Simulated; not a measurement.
# Bi: stress in a strained cell

Aim: deform Bi (zz strain of +1 %) and compute stress, forces and field gradients with LAPW, PAW and all-electron datasets made for the crystal.

Program: an electronic-structure code. Level of theory: DFT PBE, scalar-relativistic. These are calculated values, not measurements.

## Step 1: Starting point

Symmetry: C2/m, No. 12, monoclinic system. Conventional cell: a = 6.673 Å, b = 6.111 Å, c = 3.300 Å, α = 90.00°, β = 110.41°, γ = 90.00°. Bi (site symmetry m) is surrounded by 6 Bi at 3.15 to 3.31 Å.

As a file:

```cif
data_structure
_symmetry_space_group_name_H-M 'P 1'
_symmetry_Int_Tables_number 1
_cell_length_a 4.5240
_cell_length_b 4.5240
_cell_length_c 3.3001
_cell_angle_alpha 104.904
_cell_angle_beta 104.904
_cell_angle_gamma 84.968
_cell_volume 63.06
loop_
_atom_site_label
_atom_site_type_symbol
_atom_site_fract_x
_atom_site_fract_y
_atom_site_fract_z
_atom_site_occupancy
Bi1 Bi 0.25180 0.25180 0.14900 1
Bi2 Bi 0.74820 0.74820 0.85100 1
```

Atoms are numbered in the order of the input: Bi1, Bi2.

## Step 2: After the deformation

Space group C2/m before, C2/m after.

## Step 3: LAPW, all electrons

Input file input.yaml:

```yaml
crystal:
  lattice:
    - [3.33628, -3.0554, 0.0]
    - [3.33628, 3.0554, 0.0]
    - [-1.15098, 0.0, 3.1238391]
  atoms:
    - { symbol: Bi, position: [0.2518, 0.2518, 0.149] }
    - { symbol: Bi, position: [0.7482, 0.7482, 0.851] }
kpoints:
  mp_grid: { grid: [8, 8, 11] }
  band_path:
    path:
      - [0.0, 0.0, 0.0]
      - [-0.4881420667, 0.4881420667, 0.0]
      - [-0.5118579333, -0.4881420667, 0.0]
      - [-0.5, -0.5, 0.0]
      - [0.0, 0.0, 0.0]
      - [-0.5, -0.5, 0.5]
      - [-0.6768769994, -0.3231230006, 0.5]
      - [-0.3231230006, 0.3231230006, 0.5]
      - [0.0, 0.0, 0.5]
    npoints: 5
scf:
  occupations: { method: fermi_dirac, width: 0.05 }
hamiltonian:
  xc: pbe
  pseudopotentials: { kind: all_electron, lapw: { basis_error: 0.00025 } }
output:
  forces: true
  stress: true
  eigenvalues: true
```

The run is started by

```
$ dft run input.yaml --threads 1 --pin off --max-ram 3072MiB --backend cpu --events-out ev --progress --plain --runs-dir out
```

The program printed (excerpt; [...] marks lines left out):

```text
LAPW: plane waves up to 7.773 Å⁻¹, error target 2.5e-4 eV per atom; small_component_spin mean_spin; Bi in spheres of 1.579 Å, 37 of its electrons in bands, Dirac shells []
[...]
Pseudopotentials: kind: all_electron
Pseudopotential: Bi, LAPW, valence charge 37, Koelling and Harmon's equation, gaussian nucleus
Functional definition: PBE
[...]
Crystal: 2 atoms, lattice volume = 63.687 Å³
Basis set: ecut = 230.22412777109068 eV, 505 PW (Γ), exchange–correlation at level 2
Bands: 45, of which v1, the nominal top of the filled ones, is band 37 counted from 1 (36 counted from 0)
Symmetry: 4 space group operations
Space group: C2/m (ITA 12), of the structure as read, at distance tolerance 4.0e-5 Å
k-points: 201 of 704
[...]
SCF iter   1: F=—  HF=-1171411.819359 eV  |F-HF|=—  |Δ(HF+E_count)|=         —  Δρ=6.93e-3  dr2=2.36e-2  ethr=3.17e-5  ⟨swp⟩=3.1  Hψ=57289  notcnv=0
[...]
the basis was enlarged: its passes take 99.8 KiB over the memory plan, 1 of 1 planned eigensolver slots
[...]
SCF iter   7: F=-1171411.817488 eV  HF=-1171411.817488 eV  |F-HF|=2.79e-9  |Δ(HF+E_count)|=   1.08e-7  Δρ=2.89e-6  dr2=7.23e-9  ethr=8.76e-11  ⟨swp⟩=3.0  Hψ=27012  notcnv=0
[...]
NSCF: frozen V_eff on 41 k-points
SCF converged after 7 iterations
Free energy (F): -1171411.817488 eV
[...]
E sigma→0 (E₀):  -1171411.813446 eV
Entropy (-TS):   -0.008084 eV (-4.042 meV/atom)
Fermi energy:    15.289808 eV
[...]
--- Forces (eV/Å), atoms counted from 1 ---
  atom   1  Bi    -0.05594653     0.00000000    -0.04437375
  atom   2  Bi     0.05594653     0.00000000     0.04437375
[...]
--- Stress (GPa, compression-positive) ---
        4.232175       0.000000       0.030266
        0.000000       2.774553       0.000000
        0.030266       0.000000       3.274572
  P = ⅓ Tr σ = 3.4271 GPa (34.271 kbar)
--- Band table (eV; the first three rows and the last of 201) ---
[...]
```

Wall time 89 s (1 thread of Intel Xeon Platinum 8375C at 2.90GHz (Ice Lake), shared host); peak memory 0.89 GiB.

Result: pressure 3.43 GPa; no gap; largest force 0.071 eV/Å.

## Step 4: Frozen-core PAW

Input file input.yaml:

```yaml
crystal:
  lattice:
    - [3.33628, -3.0554, 0.0]
    - [3.33628, 3.0554, 0.0]
    - [-1.15098, 0.0, 3.1238391]
  atoms:
    - { symbol: Bi, position: [0.2518, 0.2518, 0.149] }
    - { symbol: Bi, position: [0.7482, 0.7482, 0.851] }
kpoints:
  mp_grid: { grid: [8, 8, 11] }
scf:
  occupations: { method: fermi_dirac, width: 0.05 }
hamiltonian:
  xc: pbe
  pseudopotentials: { kind: paw }
output:
  forces: true
  stress: true
  eigenvalues: true
  efg: { contact_densities: true }
```

The run is started by

```
$ dft run input.yaml --threads 1 --pin off --max-ram 3072MiB --backend cpu --events-out ev --progress --plain --runs-dir out
```

The program printed (excerpt; [...] marks lines left out):

```text
Bi: output.efg is read without spin–orbit coupling, which moves field gradients at and beside such atoms by some per cent and up to a factor of two; PAW files take it under magnetization.noncollinear and magnetization.spin_orbit
[...]
Pseudopotentials: kind: paw
Pseudopotential: Bi, paw, valence charge 15, recommended cutoff 420 eV (normal)
[... 1 set-up line as earlier in the session ...]
[...]
Crystal: 2 atoms, lattice volume = 63.687 Å³
Basis set: ecut = 420 eV, 1265 PW (Γ), exchange–correlation on 64×64×48 points (8 copies of the dense FFT grid, shifted against one another)
Bands: 19, of which v1, the nominal top of the filled ones, is band 15 counted from 1 (14 counted from 0)
[... 2 set-up lines as earlier in the session ...]
k-points: 201 of 704
[...]
  atom   1  Bi    -0.05616942     0.00000000    -0.04466278
  atom   2  Bi     0.05616942     0.00000000     0.04466278
[...]
--- Stress (GPa, compression-positive) ---
        4.212897       0.000000       0.028296
        0.000000       2.756848       0.000000
        0.028296       0.000000       3.256719
  P = ⅓ Tr σ = 3.4088 GPa (34.088 kbar)
--- PAW observables at the nuclei: V_zz in 10²¹ V/m², potentials from the cell's mean, atoms counted from 1 ---
  atom   1  Bi V_zz =   -12.817520   η = 0.0440   by run symmetry: allowed
            electrostatic potential = -17832.613320 V   contact ρ = 17906395.932618 e/Å³
  atom   2  Bi V_zz =   -12.817520   η = 0.0440   by run symmetry: allowed
            electrostatic potential = -17832.613320 V   contact ρ = 17906395.932618 e/Å³
--- Band table (eV; the first three rows and the last of 201) ---
  k-point 0: bands = ["-11.7627", "-11.6974", "-11.6546", "-11.6465", "-11.5422", "-11.5035", "-11.4890", "-11.4837", "-11.4396", "-11.3339", "-2.2055", "2.3505", "8.0926", "8.3033", "14.0166", "14.8054", "15.2266", "15.3106", "15.6842"]
[...]
```

Wall time 13 s (1 thread of Intel Xeon Platinum 8375C at 2.90GHz (Ice Lake), shared host); peak memory 0.55 GiB.

This run gives: pressure 3.41 GPa; no gap; largest force 0.072 eV/Å; Vzz Bi1 -12.82 (η = 0.04) (10²¹ V/m²).

## Step 5: Datasets made for this crystal

Changes to input.yaml since step 4:

```diff
@@ -14,3 +14,3 @@
   xc: pbe
-  pseudopotentials: { kind: paw }
+  pseudopotentials: { kind: all_electron, datasets: crystal }
 output:
```

The run is started by

```
$ dft run input.yaml --threads 1 --pin off --max-ram 3072MiB --backend cpu --events-out ev --progress --plain --runs-dir out
```

The program printed (excerpt; [...] marks lines left out):

```text
[...]
Bi: output.efg is read without spin–orbit coupling, which moves field gradients at and beside such atoms by some per cent and up to a factor of two; PAW files take it under magnetization.noncollinear and magnetization.spin_orbit
[...]
[... 1 set-up line as earlier in the session ...]
Pseudopotential: Bi, paw, valence charge 15, recommended cutoff 260 eV (normal), Koelling and Harmon's equation, gaussian nucleus
[... 1 set-up line as earlier in the session ...]
[...]
Crystal: 2 atoms, lattice volume = 63.687 Å³
Basis set: ecut = 260 eV, 603 PW (Γ), exchange–correlation on 48×48×36 points (8 copies of the dense FFT grid, shifted against one another)
Bands: 19, of which v1, the nominal top of the filled ones, is band 15 counted from 1 (14 counted from 0)
[... 2 set-up lines as earlier in the session ...]
k-points: 201 of 704
[...]
  atom   1  Bi    -0.05595648     0.00000000    -0.04435934
  atom   2  Bi     0.05595648     0.00000000     0.04435934
[...]
--- Stress (GPa, compression-positive) ---
        4.232285       0.000000       0.030429
        0.000000       2.774775       0.000000
        0.030429       0.000000       3.274723
  P = ⅓ Tr σ = 3.4273 GPa (34.273 kbar)
--- PAW observables at the nuclei: V_zz in 10²¹ V/m², potentials from the cell's mean, atoms counted from 1 ---
  atom   1  Bi V_zz =   -12.856302   η = 0.0442   by run symmetry: allowed
            electrostatic potential = -17832.536479 V   contact ρ = 17893898.365100 e/Å³
  atom   2  Bi V_zz =   -12.856302   η = 0.0442   by run symmetry: allowed
            electrostatic potential = -17832.536479 V   contact ρ = 17893898.365100 e/Å³
--- Band table (eV; the first three rows and the last of 201) ---
  k-point 0: bands = ["-7.7403", "-7.6735", "-7.6307", "-7.6239", "-7.5177", "-7.4813", "-7.4645", "-7.4615", "-7.4172", "-7.3118", "1.8200", "6.3761", "12.1183", "12.3278", "18.0433", "18.8298", "19.2518"]
[...]
```

It took 22 s on 1 thread of Intel Xeon Platinum 8375C at 2.90GHz (Ice Lake), shared host; peak memory 0.67 GiB.

Read from it: pressure 3.43 GPa; no gap; largest force 0.071 eV/Å; Vzz Bi1 -12.86 (η = 0.04) (10²¹ V/m²).

## Step 6: Side by side

Stress (GPa, compression positive):

| method | xx | yy | zz | yz | xz | xy |
| --- | --- | --- | --- | --- | --- | --- |
| LAPW | 4.23 | 2.77 | 3.27 | 0.00 | 0.03 | 0.00 |
| PAW | 4.21 | 2.76 | 3.26 | 0.00 | 0.03 | 0.00 |
| crystal datasets | 4.23 | 2.77 | 3.27 | 0.00 | 0.03 | 0.00 |

Forces (eV/Å):

| atom | LAPW x | LAPW y | LAPW z | PAW x | PAW y | PAW z | crystal datasets x | crystal datasets y | crystal datasets z |
| --- | --- | --- | --- | --- | --- | --- | --- | --- | --- |
| Bi1 | -0.056 | 0.000 | -0.044 | -0.056 | 0.000 | -0.045 | -0.056 | 0.000 | -0.044 |
| Bi2 | 0.056 | 0.000 | 0.044 | 0.056 | 0.000 | 0.045 | 0.056 | 0.000 | 0.044 |

```
          method  pressure (GPa)  largest force (eV/Å)  Vzz Bi1 (10²¹ V/m²)  SCF cycles, all passes
            LAPW            3.43                 0.071                    –                       7
             PAW            3.41                 0.072               -12.82                       7
crystal datasets            3.43                 0.071               -12.86                       8
```

## Step 7: What came out

```
                                 quantity                                           value
                                 pressure  LAPW 3.43, PAW 3.41, crystal datasets 3.43 GPa
largest shear or deviatoric stress (LAPW)                                        0.81 GPa
```

What this shows: The largest part of the stress beyond the pressure is 0.81 GPa in size, in the xx component; the atoms are carried along and not relaxed. No run of the undeformed cell stands beside it, so the pressure holds what the given cell had before the change. PAW: stress within 0.02 GPa of LAPW, forces within 1 meV/Å. Crystal datasets: stress within 0.01 GPa of LAPW, forces within 1 meV/Å. Spin-orbit coupling is left out, though the cell holds Bi; in elements this heavy it can shift bands and gaps by tenths of an eV.
